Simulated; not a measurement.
# B2Ru: energy and stress against strain, part 2 of 2

Aim: for B2Ru, strain the cell along the Voigt pattern (1, 1, 0, 0, 0, 0).

DFT PBEsol, scalar-relativistic, plane waves, PAW. Earlier steps stand in the parts before.

**10. Point ε = 0.0100**

The input, input.yaml:

```yaml
crystal:
  lattice:
    - [2.8807959632, 0.0, 0.0]
    - [0.0, 4.6692561297, 0.0]
    - [0.0, 0.0, 4.0230446546]
  atoms:
    - { symbol: B, position: [0.0, 0.8036906131, 0.3625994588] }
    - { symbol: B, position: [0.0, 0.1963093869, 0.3625994588] }
    - { symbol: B, position: [0.5, 0.3036906131, 0.6374005412] }
    - { symbol: B, position: [0.5, 0.6963093869, 0.6374005412] }
    - { symbol: Ru, position: [0.0, 0.0, 0.8487536211] }
    - { symbol: Ru, position: [0.5, 0.5, 0.1512463789] }
basis:
  ecutwfc: 420
kpoints:
  mp_grid: { grid: [16, 10, 12] }
hamiltonian:
  xc: pbesol
scf:
  occupations: { method: gaussian, width: 0.15 }
output:
  forces: true
  stress: true
  eigenvalues: true
  write_density: true
  write_potential: true
  elf: true
  volumetric_format: npy
```

Run with:

```
$ dft run input.yaml --threads 1 --pin off --max-ram 2560MiB --backend cpu --events-out ev --progress --plain --runs-dir out
```

The log of the run, cut to the lines that bear on the results:

```text
[...]
SCF converged after 6 iterations
Free energy (F): -12245.583177 eV
[...]
E sigma→0 (E₀):  -12245.576088 eV
Entropy (-TS):   -0.014178 eV (-2.363 meV/atom)
Fermi energy:    17.477193 eV
[...]
--- Forces (eV/Å), atoms counted from 1 ---
  atom   1  B      0.00000000    -0.04919731    -0.00164687
  atom   2  B      0.00000000     0.04919731    -0.00164687
  atom   3  B      0.00000000    -0.04919731     0.00164687
  atom   4  B      0.00000000     0.04919731     0.00164687
  atom   5  Ru     0.00000000     0.00000000    -0.09245598
  atom   6  Ru     0.00000000     0.00000000     0.09245598
[...]
--- Stress (GPa, compression-positive) ---
       -6.950594       0.000000       0.000000
        0.000000      -7.039715       0.000000
        0.000000       0.000000      -2.909436
  P = ⅓ Tr σ = -5.6332 GPa (-56.332 kbar)
--- Band table (eV; the first three rows and the last of 378) ---
[...]
```

Wall time 34 s (1 thread of Intel Xeon Platinum 8259CL at 2.50GHz (Skylake/Cascade Lake), shared host); peak memory 0.7 GiB.

Density in a lattice plane of the grid's cell (edges 4.67 and 4.02 Å, at 0.000 of the third edge), which holds B and Ru.

Values in e/Å³, 10 rows by 12 columns:
```
9.58 7.43 1.86 0.36 0.18 0.14 0.13 0.14 0.18 0.36 1.86 7.43
9.60 7.42 1.90 0.39 0.18 0.11 0.10 0.11 0.18 0.39 1.90 7.42
4.68 2.88 0.83 0.36 0.20 0.11 0.08 0.11 0.20 0.36 0.83 2.88
0.86 0.73 0.59 0.44 0.26 0.13 0.09 0.13 0.26 0.44 0.59 0.73
0.58 0.66 0.73 0.63 0.38 0.19 0.13 0.19 0.38 0.63 0.73 0.66
0.68 0.77 0.45 0.52 0.53 0.28 0.21 0.28 0.53 0.52 0.45 0.77
0.66 0.75 0.56 0.65 0.60 0.36 0.29 0.36 0.60 0.65 0.56 0.75
0.54 0.59 0.64 0.60 0.46 0.36 0.33 0.36 0.46 0.60 0.64 0.59
0.75 0.62 0.45 0.36 0.29 0.28 0.29 0.28 0.29 0.36 0.45 0.62
4.36 2.65 0.69 0.29 0.20 0.19 0.20 0.19 0.20 0.29 0.69 2.65
```
Columns run along the first of these edges and rows up along the second, over one cell in 12 and 10 even steps from the bottom left corner. Atoms in the plane (fractional): B at (0.80, 0.36), B at (0.20, 0.36), Ru at (0.00, 0.85).

ELF in the same plane.

Values, 10 rows by 12 columns:
```
0.35 0.66 0.53 0.22 0.20 0.16 0.15 0.16 0.20 0.22 0.53 0.66
0.35 0.64 0.50 0.23 0.20 0.11 0.08 0.11 0.20 0.23 0.50 0.64
0.62 0.49 0.26 0.30 0.24 0.08 0.04 0.08 0.24 0.30 0.26 0.49
0.27 0.30 0.47 0.53 0.34 0.10 0.04 0.10 0.34 0.53 0.47 0.30
0.60 0.63 0.53 0.46 0.42 0.18 0.08 0.18 0.42 0.46 0.53 0.63
0.82 0.59 0.03 0.06 0.44 0.34 0.18 0.34 0.44 0.06 0.03 0.59
0.85 0.68 0.10 0.19 0.61 0.44 0.27 0.44 0.61 0.19 0.10 0.68
0.67 0.71 0.65 0.65 0.62 0.39 0.30 0.39 0.62 0.65 0.65 0.71
0.27 0.28 0.40 0.51 0.42 0.31 0.30 0.31 0.42 0.51 0.40 0.28
0.63 0.52 0.24 0.24 0.26 0.24 0.25 0.24 0.26 0.24 0.24 0.52
```
Columns run along the first of these edges and rows up along the second, over one cell in 12 and 10 even steps from the bottom left corner. Atoms in the plane (fractional): B at (0.80, 0.36), B at (0.20, 0.36), Ru at (0.00, 0.85).

Both are smooth fields of the valence electrons: close to the nuclei they are not physical.

Outside the cores ELF peaks at 0.85 on the B–B line, 0.9 Å from B.

**11. Point ε = 0.0400**

input.yaml: that of step 10 with these lines changed.

```diff
@@ -2,4 +2,4 @@
   lattice:
-    - [2.8807959632, 0.0, 0.0]
-    - [0.0, 4.6692561297, 0.0]
+    - [2.9663641601, 0.0, 0.0]
+    - [0.0, 4.8079469058, 0.0]
     - [0.0, 0.0, 4.0230446546]
@@ -24,5 +24 @@
   eigenvalues: true
-  write_density: true
-  write_potential: true
-  elf: true
-  volumetric_format: npy
```

Run with:

```
$ dft run input.yaml --threads 1 --pin off --max-ram 2560MiB --backend cpu --events-out ev --progress --plain --runs-dir out
```

The log of the run, cut to the lines that bear on the results:

```text
Warning: RAYON_NUM_THREADS=1 ignored (pool sized by the plan → 1); use --threads N
[...]
[... 4 set-up lines as earlier in the session ...]
[...]
Crystal: 6 atoms, lattice volume = 57.377 Å³
Basis set: ecut = 420 eV, 1129 PW (Γ), exchange–correlation on 40×72×54 points (8 copies of the dense FFT grid, shifted against one another)
Bands: 28, of which v1, the nominal top of the filled ones, is band 22 counted from 1 (21 counted from 0)
[... 1 set-up line as earlier in the session ...]
Space group: Pmmn (ITA 59), of the structure as read, at distance tolerance 3.9e-5 Å
k-points: 378 of 1920
[...]
SCF iter   1: F=—  HF=-12245.266250 eV  |F-HF|=—  |Δ(HF+E_count)|=         —  Δρ=7.75e-3  dr2=2.55e-2  ethr=1.77e-3  ⟨swp⟩=5.6  Hψ=43770  notcnv=0
[...]
SCF iter   6: F=-12245.259299 eV  HF=-12245.259299 eV  |F-HF|=3.01e-8  |Δ(HF+E_count)|=   1.36e-7  Δρ=1.09e-5  dr2=8.04e-8  ethr=2.27e-10  ⟨swp⟩=5.7  Hψ=47216  notcnv=0
[...]
SCF converged after 6 iterations
Free energy (F): -12245.259299 eV
[...]
E sigma→0 (E₀):  -12245.252248 eV
Entropy (-TS):   -0.014102 eV (-2.350 meV/atom)
Fermi energy:    16.202922 eV
[...]
--- Forces (eV/Å), atoms counted from 1 ---
  atom   1  B      0.00000000    -0.17399261     0.01059180
  atom   2  B      0.00000000     0.17399261     0.01059180
  atom   3  B     -0.00000000    -0.17399261    -0.01059180
  atom   4  B      0.00000000     0.17399261    -0.01059180
  atom   5  Ru     0.00000000     0.00000000    -0.33522402
  atom   6  Ru     0.00000000     0.00000000     0.33522402
[...]
--- Stress (GPa, compression-positive) ---
      -23.015216       0.000000       0.000000
        0.000000     -24.632652       0.000000
        0.000000       0.000000     -10.462634
  P = ⅓ Tr σ = -19.3702 GPa (-193.702 kbar)
--- Band table (eV; the first three rows and the last of 378) ---
[...]
```

It took 29 s on 1 thread of Intel Xeon Platinum 8259CL at 2.50GHz (Skylake/Cascade Lake), shared host; peak memory 0.72 GiB.

**12. At ε = -0.0300**

input.yaml: that of step 11 with these lines changed.

```diff
@@ -2,4 +2,4 @@
   lattice:
-    - [2.9663641601, 0.0, 0.0]
-    - [0.0, 4.8079469058, 0.0]
+    - [2.766705034, 0.0, 0.0]
+    - [0.0, 4.4843350949, 0.0]
     - [0.0, 0.0, 4.0230446546]
```

Run with:

```
$ dft run input.yaml --threads 1 --pin off --max-ram 2560MiB --backend cpu --events-out ev --progress --plain --runs-dir out
```

The log of the run, cut to the lines that bear on the results:

```text
[...]
SCF converged after 6 iterations
Free energy (F): -12245.372844 eV
[...]
E sigma→0 (E₀):  -12245.365914 eV
Entropy (-TS):   -0.013860 eV (-2.310 meV/atom)
Fermi energy:    19.325052 eV
[...]
--- Forces (eV/Å), atoms counted from 1 ---
  atom   1  B      0.00000000     0.19081366     0.04981890
  atom   2  B     -0.00000000    -0.19081366     0.04981890
  atom   3  B      0.00000000     0.19081366    -0.04981890
  atom   4  B     -0.00000000    -0.19081366    -0.04981890
  atom   5  Ru     0.00000000    -0.00000000     0.37374889
  atom   6  Ru    -0.00000000     0.00000000    -0.37374889
[...]
--- Stress (GPa, compression-positive) ---
       24.774417       0.000000      -0.000000
        0.000000      26.131917       0.000000
       -0.000000       0.000000      10.875726
  P = ⅓ Tr σ = 20.5940 GPa (205.940 kbar)
--- Band table (eV; the first three rows and the last of 378) ---
[...]
```

Wall time 26 s (1 thread of Intel Xeon Platinum 8259CL at 2.50GHz (Skylake/Cascade Lake), shared host); peak memory 0.69 GiB.

**13. The scan collected**

Collected from the runs (energy zero: the undisturbed cell):

```csv
ε,ΔE (meV/atom),stress on the pattern (GPa),pressure (GPa)
-0.0400,71.6,-71.63,28.9
-0.0300,39.1,-50.91,20.6
-0.0200,16.8,-32.14,13.0
0.0000,0.0,0.16,0.0
0.0100,4.0,13.99,-5.6
0.0300,33.6,37.62,-15.3
0.0400,58.0,47.65,-19.4
```

**14. Outcome**

This closing draws on all 2 parts.

```
                                                                    quantity                                                                                               value
      slope of the stress at ε = 0, from the points at -0.0200, 0 and 0.0100                                                                                            1460 GPa
step 5, run with mixing.algorithm anderson, mixing.beta 0.5 (against step 4)                                                                                        0.0 meV/atom
                 step 7, run with xc rpbe, ecutwfc left out (against step 6)  converged; the pressure goes from -15.3 to -5.1 GPa; the largest force goes from 0.26 to 0.13 eV/Å
                                 step 9, run with xc_grid 2 (against step 8)                                                                                        0.0 meV/atom
```

From the stress slope, C11 + C22 + 2 C12 is about 1460 GPa with the ions clamped; letting the atoms relax could not make it stiffer. No sampled point lies below the undisturbed cell. Compression costs more than tension: 71.6 against 58.0 meV/atom at the ends.
